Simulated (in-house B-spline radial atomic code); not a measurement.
# Cf⁵⁺: a fraction of an electron removed from 5f, part 2 of 2

Aim: the energy of Cf⁵⁺ as a fraction of an electron is removed from 5f, to see how far it bends away from a straight line.

Calculated with an in-house B-spline radial atomic code; scalar-relativistic (X2C) BP86, spin-polarised. Aim: the energy of Cf⁵⁺ as a fraction of an electron is removed from 5f, to see how far it bends away from a straight line. Earlier steps stand in the parts before.

## (10) 0.87 electron removed from 5f

Input settings:

```ini
Z = 98
electrons = 92.13
configuration = [Rn] 5f6.13
hamiltonian = x2c
method = b88,p86
spin_polarised = True
nucleus = fermi
rms_radius = 5.843482606682491
mass_number = 251
atomic_mass = 251.079587171
speed_of_light = 137.035999084
```

From the record:

```text
status: converged
iterations: 10
energy [hartree]: {"total": -32952.7353221, "kinetic": 41903.018955, "nuclear": -86253.205463, "coulomb": 11946.6331165, "xc": -549.181930596}
orbitals [hartree, bohr; first row names the columns]:
  - ["name", "occ", "eps", "<r>"]
  - ["1s up", 1.0, -4958.3828, 0.011414]
  - ["1s down", 1.0, -4958.383, 0.011414]
  - ["2s up", 1.0, -952.253, 0.050885]
  - ["2s down", 1.0, -952.25188, 0.050885]
  - ["2p up", 3.0, -781.0319, 0.048394]
  - ["2p down", 3.0, -781.03081, 0.048393]
  - ["3s up", 1.0, -247.64131, 0.13357]
  - ["3s down", 1.0, -247.6057, 0.13356]
  - ["3p up", 3.0, -200.58397, 0.13863]
  - ["3p down", 3.0, -200.54666, 0.13862]
  - ["3d up", 5.0, -160.24543, 0.12773]
  - ["3d down", 5.0, -160.21572, 0.12771]
  - ["4s up", 1.0, -67.662894, 0.28873]
  - ["4s down", 1.0, -67.640733, 0.28876]
  - ["4p up", 3.0, -52.217847, 0.31215]
  - ["4p down", 3.0, -52.199243, 0.31215]
  - ["4d up", 5.0, -37.049748, 0.32472]
  - ["4d down", 5.0, -37.029083, 0.32467]
  - ["5s up", 1.0, -17.830528, 0.58972]
  - ["5s down", 1.0, -17.722686, 0.58826]
  - ["5p up", 3.0, -12.868353, 0.6622]
  - ["5p down", 3.0, -12.732551, 0.6604]
  - ["4f up", 7.0, -22.028958, 0.31584]
  - ["4f down", 7.0, -21.995519, 0.31574]
  - ["5d up", 5.0, -7.7398006, 0.76521]
  - ["5d down", 5.0, -7.5821309, 0.76374]
  - ["6s up", 1.0, -4.856668, 1.235]
  - ["6s down", 1.0, -4.7282318, 1.246]
  - ["6p up", 3.0, -3.513032, 1.4609]
  - ["6p down", 3.0, -3.4199073, 1.4795]
  - ["5f up", 6.13, -3.0830391, 1.0134]
sum_r [bohr^k]: {"-1": 934.4585, "1": 43.21406, "2": 39.63339}
energy_minus_base [hartree]: 2.4260802
```

Run time: 0.18 s. Hardware: 1 thread, shared host.

## (11) 0.98 electron removed from 5f

Settings: those of step 10 with these lines changed.

```diff
@@ -1,4 +1,4 @@
 Z = 98
-electrons = 92.13
-configuration = [Rn] 5f6.13
+electrons = 92.02
+configuration = [Rn] 5f6.02
 hamiltonian = x2c
```

From the record:

```text
status: converged
iterations: 10
energy [hartree]: {"total": -32952.3920218, "kinetic": 41902.7723948, "nuclear": -86244.9132234, "coulomb": 11938.820675, "xc": -549.071868244}
orbitals [hartree, bohr; first row names the columns]:
  - ["name", "occ", "eps", "<r>"]
  - ["1s up", 1.0, -4958.4681, 0.011414]
  - ["1s down", 1.0, -4958.4682, 0.011414]
  - ["2s up", 1.0, -952.34008, 0.050885]
  - ["2s down", 1.0, -952.33897, 0.050885]
  - ["2p up", 3.0, -781.11888, 0.048394]
  - ["2p down", 3.0, -781.1178, 0.048393]
  - ["3s up", 1.0, -247.72999, 0.13357]
  - ["3s down", 1.0, -247.69481, 0.13356]
  - ["3p up", 3.0, -200.67262, 0.13863]
  - ["3p down", 3.0, -200.63575, 0.13862]
  - ["3d up", 5.0, -160.3341, 0.12773]
  - ["3d down", 5.0, -160.30475, 0.12771]
  - ["4s up", 1.0, -67.75068, 0.28873]
  - ["4s down", 1.0, -67.72879, 0.28876]
  - ["4p up", 3.0, -52.305481, 0.31215]
  - ["4p down", 3.0, -52.2871, 0.31215]
  - ["4d up", 5.0, -37.137308, 0.32472]
  - ["4d down", 5.0, -37.116887, 0.32467]
  - ["5s up", 1.0, -17.915708, 0.58966]
  - ["5s down", 1.0, -17.809118, 0.58821]
  - ["5p up", 3.0, -12.952262, 0.66206]
  - ["5p down", 3.0, -12.818092, 0.66029]
  - ["4f up", 7.0, -22.116704, 0.31583]
  - ["4f down", 7.0, -22.083662, 0.31573]
  - ["5d up", 5.0, -7.8215379, 0.7648]
  - ["5d down", 5.0, -7.6658677, 0.76337]
  - ["6s up", 1.0, -4.9267416, 1.233]
  - ["6s down", 1.0, -4.8002748, 1.2438]
  - ["6p up", 3.0, -3.5774358, 1.4569]
  - ["6p down", 3.0, -3.4857431, 1.475]
  - ["5f up", 6.02, -3.158856, 1.0103]
sum_r [bohr^k]: {"-1": 934.374, "1": 43.04969, "2": 39.34694}
energy_minus_base [hartree]: 2.7693805
```

Wall time 0.18 s (1 thread, shared host).

## (12) 1 electron removed from 5f

Settings: those of step 11 with these lines changed.

```diff
@@ -1,4 +1,4 @@
 Z = 98
-electrons = 92.02
-configuration = [Rn] 5f6.02
+electrons = 92.0
+configuration = [Rn] 5f6
 hamiltonian = x2c
```

From the record:

```text
status: converged
iterations: 10
energy [hartree]: {"total": -32952.3287064, "kinetic": 41902.7267641, "nuclear": -86243.399517, "coulomb": 11937.3958231, "xc": -549.051776544}
orbitals [hartree, bohr; first row names the columns]:
  - ["name", "occ", "eps", "<r>"]
  - ["1s up", 1.0, -4958.4836, 0.011414]
  - ["1s down", 1.0, -4958.4838, 0.011414]
  - ["2s up", 1.0, -952.35598, 0.050885]
  - ["2s down", 1.0, -952.35487, 0.050885]
  - ["2p up", 3.0, -781.13476, 0.048394]
  - ["2p down", 3.0, -781.13368, 0.048393]
  - ["3s up", 1.0, -247.74618, 0.13357]
  - ["3s down", 1.0, -247.71107, 0.13356]
  - ["3p up", 3.0, -200.6888, 0.13863]
  - ["3p down", 3.0, -200.65202, 0.13862]
  - ["3d up", 5.0, -160.35029, 0.12773]
  - ["3d down", 5.0, -160.321, 0.12771]
  - ["4s up", 1.0, -67.766704, 0.28873]
  - ["4s down", 1.0, -67.744864, 0.28876]
  - ["4p up", 3.0, -52.321476, 0.31215]
  - ["4p down", 3.0, -52.303137, 0.31215]
  - ["4d up", 5.0, -37.15329, 0.32472]
  - ["4d down", 5.0, -37.132914, 0.32466]
  - ["5s up", 1.0, -17.93125, 0.58964]
  - ["5s down", 1.0, -17.824889, 0.5882]
  - ["5p up", 3.0, -12.96757, 0.66203]
  - ["5p down", 3.0, -12.833699, 0.66027]
  - ["4f up", 7.0, -22.13272, 0.31582]
  - ["4f down", 7.0, -22.099751, 0.31573]
  - ["5d up", 5.0, -7.8364471, 0.76472]
  - ["5d down", 5.0, -7.6811434, 0.7633]
  - ["6s up", 1.0, -4.9395163, 1.2327]
  - ["6s down", 1.0, -4.8134088, 1.2434]
  - ["6p up", 3.0, -3.5891779, 1.4562]
  - ["6p down", 3.0, -3.4977466, 1.4742]
  - ["5f up", 6.0, -3.1726864, 1.0097]
sum_r [bohr^k]: {"-1": 934.3586, "1": 43.01992, "2": 39.29527}
energy_minus_base [hartree]: 2.83269594
```

Wall time 0.18 s (1 thread, shared host).

## (13) Results

The summary covers parts 1 to 2.

| fraction | energy change (eV) | less the straight line (eV) | level 5f up (eV) | sum of <r²> (bohr²) |
| --- | --- | --- | --- | --- |
| 0 | 0.0000 | 0.0000 | -67.996 | 42.045 |
| 0.12 | 8.2882 | -0.9616 | -70.143 | 41.695 |
| 0.19 | 13.2423 | -1.4032 | -71.403 | 41.494 |
| 0.3 | 21.2058 | -1.9187 | -73.392 | 41.182 |
| 0.41 | 29.3889 | -2.2146 | -75.394 | 40.874 |
| 0.5 | 36.2483 | -2.2925 | -77.040 | 40.626 |
| 0.54 | 39.3446 | -2.2794 | -77.775 | 40.516 |
| 0.75 | 56.0841 | -1.7271 | -81.656 | 39.950 |
| 0.87 | 66.0170 | -1.0440 | -83.894 | 39.633 |
| 0.98 | 75.3587 | -0.1813 | -85.957 | 39.347 |
| 1 | 77.0816 | 0.0000 | -86.333 | 39.295 |

From fraction 0 to 1 the energy changes by 77.082 eV. It sags under the straight line by up to 2.29 eV (at 0.5); exact theory is straight between whole electron numbers, so this convex bend is an error (delocalisation) that favours fractional charges. Slater's transition state, the slope from the orbital energy at fraction 0.5 (Janak's theorem), gives 77.040 eV for the whole step. The tabulated ionisation energy is 75 ± 2 eV (tabulated theoretical; NIST Atomic Spectra Database), so the whole step is off by +2.08 eV, and minus the highest level at fraction 0 (67.996 eV) by -7.00 eV. Spin-orbit coupling is left out.
